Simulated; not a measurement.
**Rb: a line through an energy map**

How does the energy of Rb (Cmcm, No. 63; 2 atoms in the cell) vary with stretch along c over the lengths across it, at volume per atom = 90.75 Å³?

Program: an electronic-structure code. Level of theory: DFT PBE+D3(BJ), scalar-relativistic, plane waves, PAW. These are calculated values, not measurements.

17 further runs of the same task are left out: 17 set aside as unsound or not needed.

### Step 1. The starting structure

Symmetry: Cmcm, No. 63, orthorhombic system. The conventional cell has a = 4.948 Å, b = 8.659 Å, c = 8.043 Å, α = 90.00°, β = 90.00°, γ = 90.00°.

As a file:

```
Rb
1.0
     2.47401   -4.32975    0.00000
     2.47401    4.32975    0.00000
     0.00000    0.00000    8.04286
Rb
2
Direct
  0.83600 0.16400 0.75000
  0.16400 0.83600 0.25000
```

It goes back to an entry of the Materials Project, which need not be the stable form.

It is the result of an earlier relaxation at this level (volume 86.15 Å³/atom; gap on the mesh: none (metal)).

### Step 2. Plan of the line

The energy is mapped over volume and the cell's shape.

The axes are (1) volume per atom: 7 values from 79.26 to 93.05 Å³; (2) stretch along c over the lengths across it, relative to the relaxed cell: 7 values from 0.834 to 1.200.

Nothing else is relaxed (fractional coordinates fixed). Energies count from the relaxed crystal. Points are written as (first, second).

### Step 3. The run at (90.75 Å³, 0.834)

File input.yaml:

```yaml
crystal:
  lattice:
    - [2.674674762, -4.6809345969, 0.0]
    - [2.674674762, 4.6809345969, 0.0]
    - [0.0, 0.0, 7.2483356354]
  atoms:
    - { symbol: Rb, position: [0.8359965595, 0.1640034405, 0.75] }
    - { symbol: Rb, position: [0.1640034405, 0.8359965595, 0.25] }
basis:
  ecutwfc: 420
kpoints:
  mp_grid: { grid: [12, 12, 6] }
hamiltonian:
  xc: pbe
  dispersion: d3bj
scf:
  occupations: { method: gaussian, width: 0.15 }
output:
  forces: true
  stress: true
  eigenvalues: true
```

The run is started by

```console
$ dft run input.yaml --threads 1 --pin off --max-ram 2048MiB --backend cpu --events-out ev --progress --plain --runs-dir out
```

The program printed, cut to the lines that bear on the results:

```text
Warning: RAYON_NUM_THREADS=1 ignored (pool sized by the plan → 1); use --threads N
[...]
Pseudopotentials: kind: paw
Pseudopotential: Rb, paw, valence charge 9, recommended cutoff 420 eV (normal), Rb.paw
Functional definition: PBE
[...]
Crystal: 2 atoms, lattice volume = 181.498 Å³
Basis set: ecut = 420 eV, 3527 PW (Γ), exchange–correlation on 80×80×100 points (8 copies of the dense FFT grid, shifted against one another)
Bands: 13, of which v1, the nominal top of the filled ones, is band 9 counted from 1 (8 counted from 0)
Symmetry: 8 space group operations
Space group: Cmcm (ITA 63), of the structure as read, at distance tolerance 5.7e-5 Å
k-points: 172 of 864
[...]
SCF iter   1: F=—  HF=-6534.873493 eV  |F-HF|=—  |Δ(HF+E_count)|=         —  Δρ=1.94e-4  dr2=5.39e-5  ethr=1.77e-3  ⟨swp⟩=7.2  Hψ=14724  notcnv=0
[...]
SCF iter   6: F=-6534.874484 eV  HF=-6534.874484 eV  |F-HF|=9.03e-9  |Δ(HF+E_count)|=   4.05e-8  Δρ=3.82e-6  dr2=4.10e-8  ethr=5.56e-10  ⟨swp⟩=5.6  Hψ=11705  notcnv=0
[...]
SCF converged after 6 iterations
Free energy (F): -6534.874484 eV
[...]
E sigma→0 (E₀):  -6534.865214 eV
Entropy (-TS):   -0.018540 eV (-9.270 meV/atom)
Fermi energy:    1.964303 eV
[...]
--- Forces (eV/Å), atoms counted from 1 ---
  atom   1  Rb     0.00000000     0.00202228     0.00000000
  atom   2  Rb     0.00000000    -0.00202228     0.00000000
[...]
--- Stress (GPa, compression-positive) ---
       -0.279152       0.000000       0.000000
        0.000000      -0.265773       0.000000
        0.000000       0.000000       0.233084
  P = ⅓ Tr σ = -0.1039 GPa (-1.039 kbar)
--- Band table (eV; the first three rows and the last of 172) ---
  k-point 0: bands = ["-26.9604", "-26.9520", "-11.1276", "-11.0392", "-11.0355", "-11.0040", "-11.0033", "-10.9903", "-0.0171", "2.5318", "3.2862", "4.9893", "5.0855"]
[...]
```

It took 16 s on 1 thread of Arm Neoverse V2, shared host; peak memory 0.61 GiB.

Energy on the map's scale: 22.7 meV/atom.

### Step 4. Grid point (90.75 Å³, 0.886)

Edit input.yaml of step 3 so:

```diff
@@ -2,5 +2,5 @@
   lattice:
-    - [2.674674762, -4.6809345969, 0.0]
-    - [2.674674762, 4.6809345969, 0.0]
-    - [0.0, 0.0, 7.2483356354]
+    - [2.6211668504, -4.587290675, 0.0]
+    - [2.6211668504, 4.587290675, 0.0]
+    - [0.0, 0.0, 7.5472879705]
   atoms:
```

The run is started by

```console
$ dft run input.yaml --threads 1 --pin off --max-ram 2048MiB --backend cpu --events-out ev --progress --plain --runs-dir out
```

The program printed, cut to the lines that bear on the results:

```text
Warning: RAYON_NUM_THREADS=1 ignored (pool sized by the plan → 1); use --threads N
[...]
Pseudopotentials: kind: paw
Pseudopotential: Rb, paw, valence charge 9, recommended cutoff 420 eV (normal), Rb.paw
Functional definition: PBE
[...]
Crystal: 2 atoms, lattice volume = 181.498 Å³
Basis set: ecut = 420 eV, 3591 PW (Γ), exchange–correlation on 72×72×108 points (8 copies of the dense FFT grid, shifted against one another)
Bands: 13, of which v1, the nominal top of the filled ones, is band 9 counted from 1 (8 counted from 0)
Symmetry: 8 space group operations
Space group: Cmcm (ITA 63), of the structure as read, at distance tolerance 5.7e-5 Å
k-points: 172 of 864
[...]
SCF iter   1: F=—  HF=-6534.893917 eV  |F-HF|=—  |Δ(HF+E_count)|=         —  Δρ=1.91e-4  dr2=9.65e-5  ethr=1.77e-3  ⟨swp⟩=7.2  Hψ=14780  notcnv=0
[...]
SCF iter   7: F=-6534.894856 eV  HF=-6534.894856 eV  |F-HF|=6.49e-10  |Δ(HF+E_count)|=   7.18e-9  Δρ=2.11e-6  dr2=1.03e-8  ethr=5.56e-10  ⟨swp⟩=4.8  Hψ=9868  notcnv=0
[...]
SCF converged after 7 iterations
Free energy (F): -6534.894856 eV
[...]
E sigma→0 (E₀):  -6534.885310 eV
Entropy (-TS):   -0.019093 eV (-9.547 meV/atom)
Fermi energy:    1.963422 eV
[...]
--- Forces (eV/Å), atoms counted from 1 ---
  atom   1  Rb    -0.00000000     0.00144207    -0.00000000
  atom   2  Rb     0.00000000    -0.00144207     0.00000000
[...]
--- Stress (GPa, compression-positive) ---
       -0.256534      -0.000000       0.000000
       -0.000000      -0.254021      -0.000000
        0.000000      -0.000000       0.125662
  P = ⅓ Tr σ = -0.1283 GPa (-1.283 kbar)
--- Band table (eV; the first three rows and the last of 172) ---
  k-point 0: bands = ["-26.9489", "-26.9421", "-11.1088", "-11.0207", "-11.0178", "-10.9936", "-10.9932", "-10.9831", "-0.0195", "2.4015", "3.0474", "5.1167", "5.2133"]
[...]
```

Wall time 17 s (1 thread of Arm Neoverse V2, shared host); peak memory 0.6 GiB.

On the map this point reads 12.5 meV/atom.

### Step 5. Grid point (90.75 Å³, 0.941)

Edit input.yaml of step 4 so:

```diff
@@ -2,5 +2,5 @@
   lattice:
-    - [2.6211668504, -4.587290675, 0.0]
-    - [2.6211668504, 4.587290675, 0.0]
-    - [0.0, 0.0, 7.5472879705]
+    - [2.5686895797, -4.4954504724, 0.0]
+    - [2.5686895797, 4.4954504724, 0.0]
+    - [0.0, 0.0, 7.8588139404]
   atoms:
```

The run is started by

```console
$ dft run input.yaml --threads 1 --pin off --max-ram 2048MiB --backend cpu --events-out ev --progress --plain --runs-dir out
```

The program printed, cut to the lines that bear on the results:

```text
Warning: RAYON_NUM_THREADS=1 ignored (pool sized by the plan → 1); use --threads N
[...]
Pseudopotentials: kind: paw
Pseudopotential: Rb, paw, valence charge 9, recommended cutoff 420 eV (normal), Rb.paw
Functional definition: PBE
[...]
Crystal: 2 atoms, lattice volume = 181.498 Å³
Basis set: ecut = 420 eV, 3561 PW (Γ), exchange–correlation on 72×72×108 points (8 copies of the dense FFT grid, shifted against one another)
Bands: 13, of which v1, the nominal top of the filled ones, is band 9 counted from 1 (8 counted from 0)
Symmetry: 8 space group operations
Space group: Cmcm (ITA 63), of the structure as read, at distance tolerance 5.7e-5 Å
k-points: 172 of 864
[...]
SCF iter   1: F=—  HF=-6534.908020 eV  |F-HF|=—  |Δ(HF+E_count)|=         —  Δρ=2.09e-4  dr2=1.52e-4  ethr=1.77e-3  ⟨swp⟩=7.2  Hψ=14731  notcnv=0
[...]
SCF iter   7: F=-6534.908978 eV  HF=-6534.908978 eV  |F-HF|=1.46e-9  |Δ(HF+E_count)|=  8.15e-10  Δρ=1.43e-6  dr2=6.15e-9  ethr=5.56e-10  ⟨swp⟩=5.0  Hψ=10480  notcnv=0
[...]
SCF converged after 7 iterations
Free energy (F): -6534.908978 eV
[...]
E sigma→0 (E₀):  -6534.899228 eV
Entropy (-TS):   -0.019500 eV (-9.750 meV/atom)
Fermi energy:    1.954290 eV
[...]
--- Forces (eV/Å), atoms counted from 1 ---
  atom   1  Rb     0.00000000     0.00097596     0.00000000
  atom   2  Rb     0.00000000    -0.00097596     0.00000000
[...]
--- Stress (GPa, compression-positive) ---
       -0.218438       0.000000       0.000000
        0.000000      -0.225695       0.000000
        0.000000       0.000000       0.006559
  P = ⅓ Tr σ = -0.1459 GPa (-1.459 kbar)
--- Band table (eV; the first three rows and the last of 172) ---
  k-point 0: bands = ["-26.9415", "-26.9362", "-11.0922", "-11.0067", "-11.0043", "-10.9863", "-10.9863", "-10.9800", "-0.0211", "2.2607", "2.8328", "5.2413", "5.3380"]
[...]
```

Run time: 16 s. Hardware: 1 thread of Arm Neoverse V2, shared host; peak memory 0.6 GiB.

That is 5.4 meV/atom from the zero.

### Step 6. Point (90.75 Å³, 1.129)

Edit input.yaml of step 5 so:

```diff
@@ -2,5 +2,5 @@
   lattice:
-    - [2.5686895797, -4.4954504724, 0.0]
-    - [2.5686895797, 4.4954504724, 0.0]
-    - [0.0, 0.0, 7.8588139404]
+    - [2.417457797, -4.2307805045, 0.0]
+    - [2.417457797, 4.2307805045, 0.0]
+    - [0.0, 0.0, 8.8728359624]
   atoms:
```

The run is started by

```console
$ dft run input.yaml --threads 1 --pin off --max-ram 2048MiB --backend cpu --events-out ev --progress --plain --runs-dir out
```

The program printed, cut to the lines that bear on the results:

```text
Warning: RAYON_NUM_THREADS=1 ignored (pool sized by the plan → 1); use --threads N
[...]
Pseudopotentials: kind: paw
Pseudopotential: Rb, paw, valence charge 9, recommended cutoff 420 eV (normal), Rb.paw
Functional definition: PBE
[...]
Crystal: 2 atoms, lattice volume = 181.498 Å³
Basis set: ecut = 420 eV, 3511 PW (Γ), exchange–correlation on 72×72×120 points (8 copies of the dense FFT grid, shifted against one another)
Bands: 13, of which v1, the nominal top of the filled ones, is band 9 counted from 1 (8 counted from 0)
Symmetry: 8 space group operations
Space group: Cmcm (ITA 63), of the structure as read, at distance tolerance 5.7e-5 Å
k-points: 172 of 864
[...]
SCF iter   1: F=—  HF=-6534.893541 eV  |F-HF|=—  |Δ(HF+E_count)|=         —  Δρ=2.94e-4  dr2=5.02e-4  ethr=1.77e-3  ⟨swp⟩=7.2  Hψ=14721  notcnv=0
[...]
SCF iter   6: F=-6534.894196 eV  HF=-6534.894196 eV  |F-HF|=1.29e-8  |Δ(HF+E_count)|=   1.47e-7  Δρ=3.19e-6  dr2=3.69e-8  ethr=5.56e-10  ⟨swp⟩=6.7  Hψ=12319  notcnv=0
[...]
SCF converged after 6 iterations
Free energy (F): -6534.894196 eV
[...]
E sigma→0 (E₀):  -6534.883771 eV
Entropy (-TS):   -0.020851 eV (-10.425 meV/atom)
Fermi energy:    1.953559 eV
[...]
--- Forces (eV/Å), atoms counted from 1 ---
  atom   1  Rb    -0.00000000     0.00020489     0.00000000
  atom   2  Rb     0.00000000    -0.00020489    -0.00000000
[...]
--- Stress (GPa, compression-positive) ---
        0.044913      -0.000000       0.000000
       -0.000000       0.024665       0.000000
        0.000000       0.000000      -0.455861
  P = ⅓ Tr σ = -0.1288 GPa (-1.288 kbar)
--- Band table (eV; the first three rows and the last of 172) ---
  k-point 0: bands = ["-26.9496", "-26.9475", "-11.0681", "-10.9996", "-10.9939", "-10.9923", "-10.9869", "-10.9861", "-0.0199", "1.7926", "2.3287", "5.0120", "5.5729"]
[...]
```

Wall time 16 s (1 thread of Arm Neoverse V2, shared host); peak memory 0.6 GiB.

Energy on the map's scale: 12.8 meV/atom.

### Step 7. Point (90.75 Å³, 1.200)

Edit input.yaml of step 6 so:

```diff
@@ -2,5 +2,5 @@
   lattice:
-    - [2.417457797, -4.2307805045, 0.0]
-    - [2.417457797, 4.2307805045, 0.0]
-    - [0.0, 0.0, 8.8728359624]
+    - [2.3690709246, -4.1460988869, 0.0]
+    - [2.3690709246, 4.1460988869, 0.0]
+    - [0.0, 0.0, 9.2389821768]
   atoms:
```

The run is started by

```console
$ dft run input.yaml --threads 1 --pin off --max-ram 2048MiB --backend cpu --events-out ev --progress --plain --runs-dir out
```

The program printed, cut to the lines that bear on the results:

```text
Warning: RAYON_NUM_THREADS=1 ignored (pool sized by the plan → 1); use --threads N
[...]
Pseudopotentials: kind: paw
Pseudopotential: Rb, paw, valence charge 9, recommended cutoff 420 eV (normal), Rb.paw
Functional definition: PBE
[...]
Crystal: 2 atoms, lattice volume = 181.498 Å³
Basis set: ecut = 420 eV, 3505 PW (Γ), exchange–correlation on 64×64×128 points (8 copies of the dense FFT grid, shifted against one another)
Bands: 13, of which v1, the nominal top of the filled ones, is band 9 counted from 1 (8 counted from 0)
Symmetry: 8 space group operations
Space group: Cmcm (ITA 63), of the structure as read, at distance tolerance 5.7e-5 Å
k-points: 172 of 864
[...]
SCF iter   1: F=—  HF=-6534.864481 eV  |F-HF|=—  |Δ(HF+E_count)|=         —  Δρ=4.22e-4  dr2=1.24e-3  ethr=1.77e-3  ⟨swp⟩=7.3  Hψ=14778  notcnv=0
[...]
SCF iter   6: F=-6534.865180 eV  HF=-6534.865180 eV  |F-HF|=5.62e-8  |Δ(HF+E_count)|=   2.57e-7  Δρ=5.03e-6  dr2=4.58e-8  ethr=5.56e-10  ⟨swp⟩=7.1  Hψ=13521  notcnv=0
[...]
SCF converged after 6 iterations
Free energy (F): -6534.865180 eV
[...]
E sigma→0 (E₀):  -6534.855337 eV
Entropy (-TS):   -0.019685 eV (-9.843 meV/atom)
Fermi energy:    1.966949 eV
[...]
--- Forces (eV/Å), atoms counted from 1 ---
  atom   1  Rb     0.00000000     0.00007739     0.00000000
  atom   2  Rb     0.00000000    -0.00007739     0.00000000
[...]
--- Stress (GPa, compression-positive) ---
        0.185156       0.000000       0.000000
        0.000000       0.160606       0.000000
        0.000000       0.000000      -0.609415
  P = ⅓ Tr σ = -0.0879 GPa (-0.879 kbar)
--- Band table (eV; the first three rows and the last of 172) ---
  k-point 0: bands = ["-26.9622", "-26.9608", "-11.0716", "-11.0164", "-10.9976", "-10.9960", "-10.9930", "-10.9919", "-0.0174", "1.6288", "2.2046", "4.7417", "5.6633"]
[...]
```

It took 15 s on 1 thread of Arm Neoverse V2, shared host; peak memory 0.6 GiB.

That is 27.3 meV/atom from the zero.

### Step 8. What came out

```
stretch along c over the lengths across it, relative to the relaxed cell  step  energy (meV/atom)  slope (meV/atom per unit)  pressure (GPa)
                                                                   0.834     3               22.7                       −229          −0.104
                                                                   0.886     4               12.5                       −162          −0.128
                                                                   0.941     5                5.4                        −92          −0.146
                                                                   1.000     –                2.4                         −9          −0.153
                                                                   1.062     –                4.6                         80          −0.149
                                                                   1.129     6               12.8                        164          −0.129
                                                                   1.200     7               27.3                        246          −0.088
```

Energies count from the relaxed crystal. Rows without a step come from runs not printed here or follow by symmetry. Slopes come from the forces (and the stress, where the cell changes), not from differences of energies.

What this shows: The lowest point of the line is at 1.000, 2.4 meV/atom from the zero. A fit to energies and slopes at the lowest point and its two neighbours puts the minimum at 1.0064, with a curvature of about 1500 meV/atom per (unit)². The highest point computed, at 1.200, lies 24.9 meV/atom above the lowest. This is one cut through a surface in two coordinates; the map's lowest point lies off it.
